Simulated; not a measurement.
**Ga5Cu3Bi2: a single-point run**

Aim: a sound single-point run of Ga5Cu3Bi2. The structure is shown as the input types it.

Computed with an electronic-structure code (DFT PBEsol, scalar-relativistic, plane waves, PAW; settings changed, unless a step's input says otherwise).

### 1 The structure to begin with

Symmetry: P-4m2, No. 115, tetragonal system. Conventional cell: a = 4.046 Å, b = 4.046 Å, c = 11.101 Å, α = 90.00°, β = 90.00°, γ = 90.00°. Cu (site symmetry -4m2) has 4 Ga at 2.50 Å and 4 Cu at 2.86 Å as nearest neighbours. Cu (site symmetry -4m2) has 8 Ga at 2.55 to 2.86 Å as nearest neighbours. Ga (site symmetry 2mm) is surrounded by 3 Ga at 2.54 to 2.55 Å and 2 Cu at 2.55 Å. Ga (site symmetry 2mm) is surrounded by 4 Cu at 2.50 Å and 1 Ga at 2.54 Å. Around Ga (site symmetry -4m2) lie 4 Ga at 2.55 Å and 4 Cu at 2.86 Å. Around Bi (site symmetry 2mm) lie 8 Ga at 3.01 to 3.27 Å and 4 Cu at 3.15 Å.

Coordinates:

```
Cu Ga Bi
1.0
     4.04559    0.00000    0.00000
     0.00000    4.04559    0.00000
     0.00000    0.00000   11.10088
Cu Ga Bi
3 5 2
Direct
  0.00000 0.00000 0.50000
  0.00000 0.00000 0.00000
  0.50000 0.50000 0.50000
  0.00000 0.50000 0.86052
  0.50000 0.00000 0.36827
  0.50000 0.00000 0.13948
  0.00000 0.50000 0.63173
  0.50000 0.50000 0.00000
  0.50000 0.00000 0.71699
  0.00000 0.50000 0.28301
```

### 2 Running it

input.yaml reads:

```yaml
crystal:
  lattice:
    - [4.0455897335, 0.0, 0.0]
    - [0.0, 4.0455897335, 0.0]
    - [0.0, 0.0, 11.1008757851]
  atoms:
    - { symbol: Cu, position: [0.0, 0.0, 0.5] }
    - { symbol: Cu, position: [0.0, 0.0, 0.0] }
    - { symbol: Cu, position: [0.5, 0.5, 0.5] }
    - { symbol: Ga, position: [0.0, 0.5, 0.8605213112] }
    - { symbol: Ga, position: [0.5, 0.0, 0.3682723245] }
    - { symbol: Ga, position: [0.5, 0.0, 0.1394786888] }
    - { symbol: Ga, position: [0.0, 0.5, 0.6317276755] }
    - { symbol: Ga, position: [0.5, 0.5, 0.0] }
    - { symbol: Bi, position: [0.5, 0.0, 0.7169877092] }
    - { symbol: Bi, position: [0.0, 0.5, 0.2830122908] }
basis:
  ecutwfc: 420
kpoints:
  mp_grid: { grid: [8, 8, 4] }
hamiltonian:
  xc: pbesol
scf:
  occupations: { method: gaussian, width: 0.05 }
  max_iter: 1
output:
  forces: true
  eigenvalues: true
  stress: true
```

The run is started by

```sh
dft run input.yaml --threads 8 --pin off --max-ram 14336MiB --backend cpu --events-out ev --progress --plain --runs-dir out
```

Output:

```text
Warning: RAYON_NUM_THREADS=8 ignored (pool sized by the plan → 8); use --threads N
Engine: dft, x86_64-unknown-linux-gnu
Pseudopotentials: kind: paw
Pseudopotential: Cu, paw, valence charge 19, recommended cutoff 420 eV (normal), Cu.paw
Pseudopotential: Ga, paw, valence charge 13, recommended cutoff 420 eV (normal), Ga.paw
Pseudopotential: Bi, paw, valence charge 15, recommended cutoff 420 eV (normal), Bi.paw
Functional definition: PBEsol
  exchange = pbesol_x
  correlation = pbesol_c
Crystal: 10 atoms, lattice volume = 181.686 Å³
Basis set: ecut = 420 eV, 3565 PW (Γ), exchange–correlation on 60×60×150 points (8 copies of the dense FFT grid, shifted against one another)
Bands: 92, of which v1, the nominal top of the filled ones, is band 76 counted from 1 (75 counted from 0)
Symmetry: 8 space group operations
Space group: P-4m2 (ITA 115), of the structure as read, at distance tolerance 5.7e-5 Å
k-points: 45 of 256 (time reversal used)
Non-local potential: Cu, projectors of the file, l = 0: 3, l = 1: 2, l = 2: 3, l = 3: 1
Non-local potential: Ga, projectors of the file, l = 0: 2, l = 1: 2, l = 2: 3, l = 3: 1
Non-local potential: Bi, projectors of the file, l = 0: 2, l = 1: 2, l = 2: 2, l = 3: 2
PAW form: soft (Blöchl's): semilocal exchange-correlation on the pseudo side does not see the compensation charge
PAW frozen core: Cu, regenerated for the run's functional, and the local potential with it (the file was generated under x = pbe(κ = 0.804, μ = 0.2195149727645171), c = pbe(β = 0.06672455060314922))
PAW frozen core: Ga, regenerated for the run's functional, and the local potential with it (the file was generated under x = pbe(κ = 0.804, μ = 0.2195149727645171), c = pbe(β = 0.06672455060314922))
PAW frozen core: Bi, regenerated for the run's functional, and the local potential with it (the file was generated under x = pbe(κ = 0.804, μ = 0.2195149727645171), c = pbe(β = 0.06672455060314922))
PAW one-centre angular grid: Cu, 590 points (default); XC on 64 Gauss nodes
PAW one-centre angular grid: Ga, 590 points (default); XC on 64 Gauss nodes
PAW one-centre angular grid: Bi, 590 points (default); XC on 64 Gauss nodes
Initial density: superposition of atomic densities (neutral atoms: chi_scale 0, normalization atom), corrected by the library's trained network
Initial wavefunctions: pseudopotential atomic-orbital guess
Functional: x = pbesol(κ = 0.804, μ = 0.12345679012345678), c = pbesol(β = 0.046)
SCF iter   1: F=—  HF=-62965.469455 eV  |F-HF|=—  |Δ(HF+E_count)|=         —  Δρ=1.14e-2  dr2=1.80e-1  ethr=1.77e-3  ⟨swp⟩=6.4  Hψ=42886  notcnv=0
preconditioner: auto → Kerker (q_TF=auto, 2.648 Å⁻¹)  [metal: Δε(μ)=0.011 eV  Ē_g=15.220 eV  σ=0.050 eV  W_gap=0.12  n_scr=56 (ndim 8)  ℏωp=31.2 eV  f_vac=0.000  D(μ)=3.30/eV (n_scr^D=18)]
Error: did not converge after 1 iterations: dr2 = 1.80e-1 (threshold 1.00e-7), under the density mixer `msr1`, which `scf.mixing.algorithm: auto` chose by the deck's other keys (type `scf.mixing.algorithm: msr1` to keep it); raise `scf.max_iter`, which need not help a stalled SCF, or adjust the mixing (`scf.mixing`) or, under a smearing, its width (`scf.occupations.width`, in either direction: another width is another result); this SCF holds its density and magnetisation to the symmetry operations that it keeps, and cannot end on a state that breaks one of them: if the state sought breaks one, re-run with `crystal.symmetry.detect: false`, without `crystal.symmetry.time_reversal: true`, on a non-collinear deck whose state breaks time reversal, with `crystal.symmetry.time_reversal: false` beside it (there exact exchange or a DFT+U term alone can polarise the run; a magnetic state wants starting moments), where the deck allows it (that run may end on another state, and need not converge either); this run sums exchange and correlation on more points than the dense box has (`basis.xc_grid`), where a deck that converges on the dense box may not converge: try another level (where the key is left out runs that use forces, runs that use the stress, dielectric runs by a finite field, finite-displacement phonons, runs of phonons.displacement_patterns under a GGA or a meta-GGA, phonons by method: dfpt, dielectric runs by the response, runs on support functions, runs on PAW files under a meta-GGA or a hybrid on one, runs at kind: all_electron or under a hybrid on a GGA, runs under a text's formulas of a gradient, and runs on PAW files that evaluate rPW86 or Becke's exchange or LYP's correlation can take a finer level, which can go by the root key accuracy; a number is taken as typed), or, where it is served, `1`, the dense box, on which forces and the stress change with where the atoms sit on the grid; a lower level also moves a field's Born charges, by the response (dielectric, § Limitations, in the input reference) or by a finite field; under a meta-GGA, try another mixer (`scf.mixing.algorithm: anderson` or `broyden`); mind that the stability of the state on which such a run converges can go unchecked at the default of `scf.lower_state_search`; see `basis.xc_grid`, Limitations — the other mixer that `auto` picks from is left to try (`scf.mixing.algorithm: broyden`); it can need more iterations, either can converge an SCF that the other leaves open, and the two can end on different states; the input reference at `scf.mixing.algorithm` says more, and from which start to try it
```

Run time: 3.3 s. Hardware: 8 threads of Intel Xeon 6975P-C (Granite Rapids), shared host; peak memory 1.3 GiB.

### 3 Reading the log

The SCF did not converge in 1 cycle. The density residual dr2 stood at 0.18 eV (threshold 1.0e-7). Its numbers are not properties of the system.

The suspect setting: scf.max_iter is 1. The limit on iterations ended the loop before it was done.

Fix: raise the limit on cycles or leave it at its default.

### 4 What came out

```
quantity                        value
  ending   not converged, 1 SCF cycle
   cause  too low a cap on iterations
```

**Reading.** Nothing from this run should be quoted.
